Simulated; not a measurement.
# W: a two-dimensional strain map, part 3 of 4

This session takes W and sets out to map the energy over biaxial and axial strain.

DFT PBEsol, scalar-relativistic, plane waves, PAW. Earlier steps stand in the parts before.

### 22 p = -0.015, q = 0.000

File input.yaml:

```yaml
crystal:
  lattice:
    - [0.0, 1.99955, 2.03]
    - [1.99955, 0.0, 2.03]
    - [1.99955, 1.99955, 0.0]
  atoms:
    - { symbol: W, position: [0.0, 0.0, 0.0] }
basis:
  ecutwfc: 420
kpoints:
  mp_grid: { grid: [20, 20, 20] }
hamiltonian:
  xc: pbesol
scf:
  occupations: { method: gaussian, width: 0.15 }
output:
  forces: true
  stress: true
  eigenvalues: true
```

Run with:

```console
$ dft run input.yaml --threads 1 --pin off --max-ram 2560MiB --backend cpu --events-out ev --progress --plain --runs-dir out
```

Log, cut to the lines that bear on the results:

```text
Warning: RAYON_NUM_THREADS=1 ignored (pool sized by the plan → 1); use --threads N
[...]
Pseudopotentials: kind: paw
Pseudopotential: W, paw, valence charge 14, recommended cutoff 420 eV (normal), W.paw
Functional definition: PBEsol
[...]
Crystal: 1 atoms, lattice volume = 16.233 Å³
Basis set: ecut = 420 eV, 331 PW (Γ), exchange–correlation on 40×40×40 points (8 copies of the dense FFT grid, shifted against one another)
[...]
Fermi energy:    21.386831 eV
[...]
--- Forces (eV/Å), atoms counted from 1 ---
  atom   1  W     -0.00000000     0.00000000     0.00000000
[...]
--- Stress (GPa, compression-positive) ---
       -6.256946       0.000000       0.000000
        0.000000      -6.256946       0.000000
        0.000000       0.000000      -1.398953
  P = ⅓ Tr σ = -4.6376 GPa (-46.376 kbar)
--- Band table (eV; the first three rows and the last of 641) ---
  k-point 0: bands = ["-52.1577", "-15.8122", "-15.7983", "-15.7983", "12.3321", "20.6688", "20.8704", "20.8704", "23.8148", "24.1200", "34.2160"]
[...]
```

It took 5.1 s on 1 thread of Arm Neoverse V2, shared host; peak memory 0.38 GiB.

### 23 A run with other settings

Changes to input.yaml since step 22:

```diff
@@ -14,6 +14,7 @@
 scf:
-  occupations: { method: gaussian, width: 0.15 }
+  occupations: { method: fixed }
+  max_iter: 60
 output:
   forces: true
+  eigenvalues: true
   stress: true
-  eigenvalues: true
```

Run with:

```console
$ dft run input.yaml --threads 1 --pin off --max-ram 2560MiB --backend cpu --events-out ev --progress --plain --runs-dir out
```

Log, cut to the lines that bear on the results:

```text
Warning: RAYON_NUM_THREADS=1 ignored (pool sized by the plan → 1); use --threads N
[...]
[... 3 set-up lines as earlier in the session ...]
[...]
Crystal: 1 atoms, lattice volume = 16.233 Å³
Basis set: ecut = 420 eV, 331 PW (Γ), exchange–correlation on 40×40×40 points (8 copies of the dense FFT grid, shifted against one another)
Bands: 11, of which v1, the nominal top of the filled ones, is band 7 counted from 1 (6 counted from 0)
[... 1 set-up line as earlier in the session ...]
[...]
WARN: a fill by count may have filled part of one level: at k-index 408 the highest filled band, 21.633225 eV, and the lowest empty band, 21.633225 eV, stand 7.105e-15 eV apart, within the solve's uncertainty, 3.162e-4 eV. If they are one level, whatever splits it, however little, can [...]
SCF converged after 6 iterations
Free energy (F): -10255.835790 eV
[...]
E sigma→0 (E₀):  -10255.835790 eV
Fermi energy:    24.634213 eV
[...]
--- Forces (eV/Å), atoms counted from 1 ---
  atom   1  W      0.00000000     0.00000000     0.00000000
[...]
--- Stress (GPa, compression-positive) ---
       -2.834153       0.000000       0.000000
        0.000000      -2.834153      -0.000000
        0.000000       0.000000      10.362153
  P = ⅓ Tr σ = 1.5646 GPa (15.646 kbar)
--- Band table (eV; the first three rows and the last of 641) ---
  k-point 0: bands = ["-52.2431", "-15.9058", "-15.8684", "-15.8684", "12.3333", "20.6570", "20.8313", "20.8313", "23.7587", "24.0746", "34.2459"]
[...]
```

Run time: 7.1 s. Hardware: 1 thread of Arm Neoverse V2, shared host; peak memory 0.37 GiB.

### 24 Can this result be trusted?

The program finished normally, with warnings (band overlap at count, metallic iterate, unresolved pair at count). Its log warns: «a fill by count may have filled part of one level: at k-index 408 the highest filled band, 21.633225 eV, and the lowest empty band, 21.633225 eV ...»

The suspect setting: scf.occupations.method is fixed; scf.occupations.width is missing. What could go wrong: fixed occupations where they can't hold. The run converged, but that does not make its result sound.

The way back: set scf.occupations.method to gaussian and scf.occupations.width to 0.15.

| run | ending | energy change | pressure (GPa) | gap (eV) | force (eV/Å) | cycles | time |
| --- | --- | --- | --- | --- | --- | --- | --- |
| step 22 | converged | 0 | -4.6 | 0.00 | 0.00 | 6 | 5.1 s |
| altered | converged | +231.4 meV/atom (σ→0) | 1.6 | 0.00 | 0.00 | 6 | 7.1 s |

Changing the smearing moves the energy by +231.4 meV/atom (σ→0 values), and the pressure goes from -4.6 to 1.6 GPa.

### 25 p = -0.015, q = 0.030

Changes to input.yaml since step 22:

```diff
@@ -2,4 +2,4 @@
   lattice:
-    - [0.0, 1.99955, 2.03]
-    - [1.99955, 0.0, 2.03]
+    - [0.0, 1.99955, 2.0909]
+    - [1.99955, 0.0, 2.0909]
     - [1.99955, 1.99955, 0.0]
```

Run with:

```console
$ dft run input.yaml --threads 1 --pin off --max-ram 2560MiB --backend cpu --events-out ev --progress --plain --runs-dir out
```

Log, cut to the lines that bear on the results:

```text
Warning: RAYON_NUM_THREADS=1 ignored (pool sized by the plan → 1); use --threads N
[...]
[... 3 set-up lines as earlier in the session ...]
[...]
Crystal: 1 atoms, lattice volume = 16.720 Å³
Basis set: ecut = 420 eV, 331 PW (Γ), exchange–correlation on 40×40×40 points (8 copies of the dense FFT grid, shifted against one another)
[...]
Fermi energy:    20.719074 eV
[...]
--- Forces (eV/Å), atoms counted from 1 ---
  atom   1  W     -0.00000000     0.00000000    -0.00000000
[...]
--- Stress (GPa, compression-positive) ---
      -15.834520       0.000000       0.000000
        0.000000     -15.834520       0.000000
        0.000000       0.000000      -5.833959
  P = ⅓ Tr σ = -12.5010 GPa (-125.010 kbar)
--- Band table (eV; the first three rows and the last of 641) ---
  k-point 0: bands = ["-52.9413", "-16.6507", "-16.6084", "-16.6084", "11.7686", "19.7380", "20.3277", "20.3277", "22.6896", "23.5766", "33.4852"]
[...]
```

Wall time 5.3 s (1 thread of Arm Neoverse V2, shared host); peak memory 0.38 GiB.

### 26 At p = 0.000, q = -0.015

Changes to input.yaml since step 25:

```diff
@@ -2,5 +2,5 @@
   lattice:
-    - [0.0, 1.99955, 2.0909]
-    - [1.99955, 0.0, 2.0909]
-    - [1.99955, 1.99955, 0.0]
+    - [0.0, 2.03, 1.99955]
+    - [2.03, 0.0, 1.99955]
+    - [2.03, 2.03, 0.0]
   atoms:
@@ -19 +19,5 @@
   eigenvalues: true
+  write_density: true
+  write_potential: true
+  elf: true
+  volumetric_format: npy
```

Run with:

```console
$ dft run input.yaml --threads 1 --pin off --max-ram 2560MiB --backend cpu --events-out ev --progress --plain --runs-dir out
```

Log, cut to the lines that bear on the results:

```text
[...]
SCF converged after 6 iterations
Free energy (F): -10256.064393 eV
[...]
E sigma→0 (E₀):  -10256.056853 eV
Entropy (-TS):   -0.015079 eV (-15.079 meV/atom)
Fermi energy:    21.016933 eV
[...]
--- Forces (eV/Å), atoms counted from 1 ---
  atom   1  W      0.00000000     0.00000000     0.00000000
[...]
--- Stress (GPa, compression-positive) ---
       -6.983073       0.000000      -0.000000
        0.000000      -6.983073      -0.000000
       -0.000000      -0.000000     -12.269388
  P = ⅓ Tr σ = -8.7452 GPa (-87.452 kbar)
--- Band table (eV; the first three rows and the last of 641) ---
  k-point 0: bands = ["-52.5576", "-16.2266", "-16.2266", "-16.2144", "12.0410", "20.3872", "20.3872", "20.5816", "23.4028", "23.6924", "33.8266"]
[...]
```

Run time: 7.4 s. Hardware: 1 thread of Arm Neoverse V2, shared host; peak memory 0.39 GiB.

The maps below are laid out on this run's own conventional cell (a, b, c = 2.871, 2.871, 3.999 Å).

Density in a lattice plane of the grid's cell (edges 2.87 and 4.00 Å, at 0.000 of the third edge), which holds W.

Values in e/Å³, 12 rows by 8 columns:
```
5.05 4.75 1.81 0.46 0.33 0.46 1.81 4.75
3.00 2.18 0.80 0.38 0.32 0.38 0.80 2.18
0.60 0.50 0.38 0.32 0.31 0.32 0.38 0.50
0.27 0.28 0.29 0.31 0.32 0.31 0.29 0.28
0.21 0.22 0.26 0.31 0.33 0.31 0.26 0.22
0.20 0.21 0.25 0.31 0.34 0.31 0.25 0.21
0.21 0.22 0.26 0.31 0.33 0.31 0.26 0.22
0.27 0.28 0.29 0.31 0.32 0.31 0.29 0.28
0.60 0.50 0.38 0.32 0.31 0.32 0.38 0.50
3.00 2.18 0.80 0.38 0.32 0.38 0.80 2.18
5.05 4.75 1.81 0.46 0.33 0.46 1.81 4.75
3.56 5.36 2.49 0.52 0.34 0.52 2.49 5.36
```
Columns run along the first of these edges and rows up along the second, over one cell in 8 and 12 even steps from the bottom left corner. Atoms in the plane (fractional): W at (0.00, 0.00).

ELF in the same plane.

Ten even steps from ' ' (0.00) to '@' (0.71):
```
..--##@@@@##==--==++==--==##@@@@##--
%%%%@@@@%%++----++++++----++%%@@@@%%
@@@@@@%%**==--==******==--==**%%@@@@
****++==----==**######**==----==++**
::::::::--==++##########++==--::::::
::::::--==++**##########**++==--::::
----==++++******************++++==--
==++++++++******++++++******++++++++
++++++++++++++++++++++++++++++++++++
++++++++++++++++++++++++++++++++++++
++++++++++++++++++++++++++++++++++++
==++++++++******++++++******++++++++
----==++++******************++++==--
::::::--==++**##########**++==--::::
::::::::--==++##########++==--::::::
****++==----==**######**==----==++**
@@@@@@%%**==--==******==--==**%%@@@@
%%%%@@@@%%++----++++++----++%%@@@@%%
..--##@@@@##==--==++==--==##@@@@##--
  ..++@@@@##==--==++==--==##@@@@++..
```
Columns run along the first of these edges and rows up along the second, over one cell in 18 and 20 even steps from the bottom left corner. Atoms in the plane (fractional): W at (0.00, 0.00).

Both are smooth fields of the valence electrons: close to the nuclei they are not physical.

The highest ELF values outside the cores: 0.56 between the atoms, 1.7 Å from W.

### 27 Point p = 0.000, q = 0.015

File input.yaml:

```yaml
crystal:
  lattice:
    - [0.0, 2.03, 2.06045]
    - [2.03, 0.0, 2.06045]
    - [2.03, 2.03, 0.0]
  atoms:
    - { symbol: W, position: [0.0, 0.0, 0.0] }
basis:
  ecutwfc: 420
kpoints:
  mp_grid: { grid: [20, 20, 20] }
hamiltonian:
  xc: pbesol
scf:
  occupations: { method: gaussian, width: 0.15 }
output:
  forces: true
  stress: true
  eigenvalues: true
```

Run with:

```console
$ dft run input.yaml --threads 1 --pin off --max-ram 2560MiB --backend cpu --events-out ev --progress --plain --runs-dir out
```

Log, cut to the lines that bear on the results:

```text
[...]
SCF converged after 6 iterations
Free energy (F): -10256.024837 eV
[...]
E sigma→0 (E₀):  -10256.016966 eV
Entropy (-TS):   -0.015741 eV (-15.741 meV/atom)
Fermi energy:    20.297242 eV
[...]
--- Forces (eV/Å), atoms counted from 1 ---
  atom   1  W     -0.00000000     0.00000000     0.00000000
[...]
--- Stress (GPa, compression-positive) ---
      -17.684400       0.000000       0.000000
        0.000000     -17.684400       0.000000
        0.000000       0.000000     -13.118952
  P = ⅓ Tr σ = -16.1626 GPa (-161.626 kbar)
--- Band table (eV; the first three rows and the last of 641) ---
  k-point 0: bands = ["-53.3386", "-17.0480", "-17.0350", "-17.0350", "11.4789", "19.6409", "19.8296", "19.8296", "22.5894", "22.8713", "33.0658"]
[...]
```

It took 5.3 s on 1 thread of Arm Neoverse V2, shared host; peak memory 0.38 GiB.

### 28 At p = 0.015, q = -0.030

Changes to input.yaml since step 27:

```diff
@@ -2,5 +2,5 @@
   lattice:
-    - [0.0, 2.03, 2.06045]
-    - [2.03, 0.0, 2.06045]
-    - [2.03, 2.03, 0.0]
+    - [0.0, 2.06045, 1.9691]
+    - [2.06045, 0.0, 1.9691]
+    - [2.06045, 2.06045, 0.0]
   atoms:
```

Run with:

```console
$ dft run input.yaml --threads 1 --pin off --max-ram 2560MiB --backend cpu --events-out ev --progress --plain --runs-dir out
```

Log, cut to the lines that bear on the results:

```text
Warning: RAYON_NUM_THREADS=1 ignored (pool sized by the plan → 1); use --threads N
[...]
[... 3 set-up lines as earlier in the session ...]
[...]
Crystal: 1 atoms, lattice volume = 16.719 Å³
Basis set: ecut = 420 eV, 331 PW (Γ), exchange–correlation on 40×40×40 points (8 copies of the dense FFT grid, shifted against one another)
[...]
Fermi energy:    20.721631 eV
[...]
--- Forces (eV/Å), atoms counted from 1 ---
  atom   1  W      0.00000000     0.00000000     0.00000000
[...]
--- Stress (GPa, compression-positive) ---
       -7.909145       0.000000       0.000000
        0.000000      -7.909145       0.000000
        0.000000      -0.000000     -21.759045
  P = ⅓ Tr σ = -12.5258 GPa (-125.258 kbar)
--- Band table (eV; the first three rows and the last of 641) ---
  k-point 0: bands = ["-52.9432", "-16.6340", "-16.6340", "-16.6053", "11.7687", "19.9424", "19.9424", "20.5100", "22.7184", "23.5382", "33.4875"]
[...]
```

It took 5.3 s on 1 thread of Arm Neoverse V2, shared host; peak memory 0.38 GiB.

### 29 p = 0.015, q = 0.000

Changes to input.yaml since step 28:

```diff
@@ -2,4 +2,4 @@
   lattice:
-    - [0.0, 2.06045, 1.9691]
-    - [2.06045, 0.0, 1.9691]
+    - [0.0, 2.06045, 2.03]
+    - [2.06045, 0.0, 2.03]
     - [2.06045, 2.06045, 0.0]
```

Run with:

```console
$ dft run input.yaml --threads 1 --pin off --max-ram 2560MiB --backend cpu --events-out ev --progress --plain --runs-dir out
```

Log, cut to the lines that bear on the results:

```text
[...]
SCF converged after 6 iterations
Free energy (F): -10255.996605 eV
[...]
E sigma→0 (E₀):  -10255.988640 eV
Entropy (-TS):   -0.015930 eV (-15.930 meV/atom)
Fermi energy:    19.947214 eV
[...]
--- Forces (eV/Å), atoms counted from 1 ---
  atom   1  W      0.00000000     0.00000000     0.00000000
[...]
--- Stress (GPa, compression-positive) ---
      -17.874817       0.000000       0.000000
        0.000000     -17.874817      -0.000000
        0.000000       0.000000     -22.767766
  P = ⅓ Tr σ = -19.5058 GPa (-195.058 kbar)
--- Band table (eV; the first three rows and the last of 641) ---
  k-point 0: bands = ["-53.7199", "-17.4406", "-17.4406", "-17.4292", "11.2074", "19.3719", "19.3719", "19.5539", "22.1984", "22.4660", "32.6944"]
[...]
```

Run time: 5.3 s. Hardware: 1 thread of Arm Neoverse V2, shared host; peak memory 0.39 GiB.

### 30 Point p = 0.015, q = 0.030

Changes to input.yaml since step 29:

```diff
@@ -2,4 +2,4 @@
   lattice:
-    - [0.0, 2.06045, 2.03]
-    - [2.06045, 0.0, 2.03]
+    - [0.0, 2.06045, 2.0909]
+    - [2.06045, 0.0, 2.0909]
     - [2.06045, 2.06045, 0.0]
```

Run with:

```console
$ dft run input.yaml --threads 1 --pin off --max-ram 2560MiB --backend cpu --events-out ev --progress --plain --runs-dir out
```

Log, cut to the lines that bear on the results:

```text
[...]
SCF converged after 6 iterations
Free energy (F): -10255.923459 eV
[...]
E sigma→0 (E₀):  -10255.915260 eV
Entropy (-TS):   -0.016397 eV (-16.397 meV/atom)
Fermi energy:    19.267001 eV
[...]
--- Forces (eV/Å), atoms counted from 1 ---
  atom   1  W     -0.00000000     0.00000000    -0.00000000
[...]
--- Stress (GPa, compression-positive) ---
      -26.897175       0.000000       0.000000
        0.000000     -26.897175      -0.000000
        0.000000       0.000000     -22.756859
  P = ⅓ Tr σ = -25.5171 GPa (-255.171 kbar)
--- Band table (eV; the first three rows and the last of 641) ---
  k-point 0: bands = ["-54.4634", "-18.2182", "-18.2058", "-18.2058", "10.6826", "18.6632", "18.8397", "18.8397", "21.4272", "21.6878", "31.9685"]
[...]
```

Run time: 5.4 s. Hardware: 1 thread of Arm Neoverse V2, shared host; peak memory 0.39 GiB.

### 31 p = 0.030, q = -0.015

Changes to input.yaml since step 30:

```diff
@@ -2,5 +2,5 @@
   lattice:
-    - [0.0, 2.06045, 2.0909]
-    - [2.06045, 0.0, 2.0909]
-    - [2.06045, 2.06045, 0.0]
+    - [0.0, 2.0909, 1.99955]
+    - [2.0909, 0.0, 1.99955]
+    - [2.0909, 2.0909, 0.0]
   atoms:
```

Run with:

```console
$ dft run input.yaml --threads 1 --pin off --max-ram 2560MiB --backend cpu --events-out ev --progress --plain --runs-dir out
```

Log, cut to the lines that bear on the results:

```text
Warning: RAYON_NUM_THREADS=1 ignored (pool sized by the plan → 1); use --threads N
[...]
[... 3 set-up lines as earlier in the session ...]
[...]
Crystal: 1 atoms, lattice volume = 17.484 Å³
Basis set: ecut = 420 eV, 331 PW (Γ), exchange–correlation on 40×40×40 points (8 copies of the dense FFT grid, shifted against one another)
[...]
Fermi energy:    19.667161 eV
[...]
--- Forces (eV/Å), atoms counted from 1 ---
  atom   1  W      0.00000000     0.00000000     0.00000000
[...]
--- Stress (GPa, compression-positive) ---
      -18.479367       0.000000       0.000000
        0.000000     -18.479367       0.000000
        0.000000      -0.000000     -31.074507
  P = ⅓ Tr σ = -22.6777 GPa (-226.777 kbar)
--- Band table (eV; the first three rows and the last of 641) ---
  k-point 0: bands = ["-54.0845", "-17.8240", "-17.8240", "-17.7971", "10.9531", "18.9511", "18.9511", "19.4829", "21.5576", "22.3162", "32.3703"]
[...]
```

It took 5.4 s on 1 thread of Arm Neoverse V2, shared host; peak memory 0.39 GiB.

### 32 At p = 0.030, q = 0.015

Changes to input.yaml since step 31:

```diff
@@ -2,4 +2,4 @@
   lattice:
-    - [0.0, 2.0909, 1.99955]
-    - [2.0909, 0.0, 1.99955]
+    - [0.0, 2.0909, 2.06045]
+    - [2.0909, 0.0, 2.06045]
     - [2.0909, 2.0909, 0.0]
```

Run with:

```console
$ dft run input.yaml --threads 1 --pin off --max-ram 2560MiB --backend cpu --events-out ev --progress --plain --runs-dir out
```

Log, cut to the lines that bear on the results:

```text
[...]
SCF converged after 6 iterations
Free energy (F): -10255.879584 eV
[...]
E sigma→0 (E₀):  -10255.871342 eV
Entropy (-TS):   -0.016485 eV (-16.485 meV/atom)
Fermi energy:    18.936080 eV
[...]
--- Forces (eV/Å), atoms counted from 1 ---
  atom   1  W      0.00000000     0.00000000     0.00000000
[...]
--- Stress (GPa, compression-positive) ---
      -26.743620       0.000000       0.000000
        0.000000     -26.743620      -0.000000
        0.000000       0.000000     -31.140460
  P = ⅓ Tr σ = -28.2092 GPa (-282.092 kbar)
--- Band table (eV; the first three rows and the last of 641) ---
  k-point 0: bands = ["-54.8260", "-18.5897", "-18.5897", "-18.5788", "10.4289", "18.4063", "18.4063", "18.5768", "21.0563", "21.3039", "31.6135"]
[...]
```

Run time: 5.6 s. Hardware: 1 thread of Arm Neoverse V2, shared host; peak memory 0.39 GiB.

(Continued in part 4 of 4.)
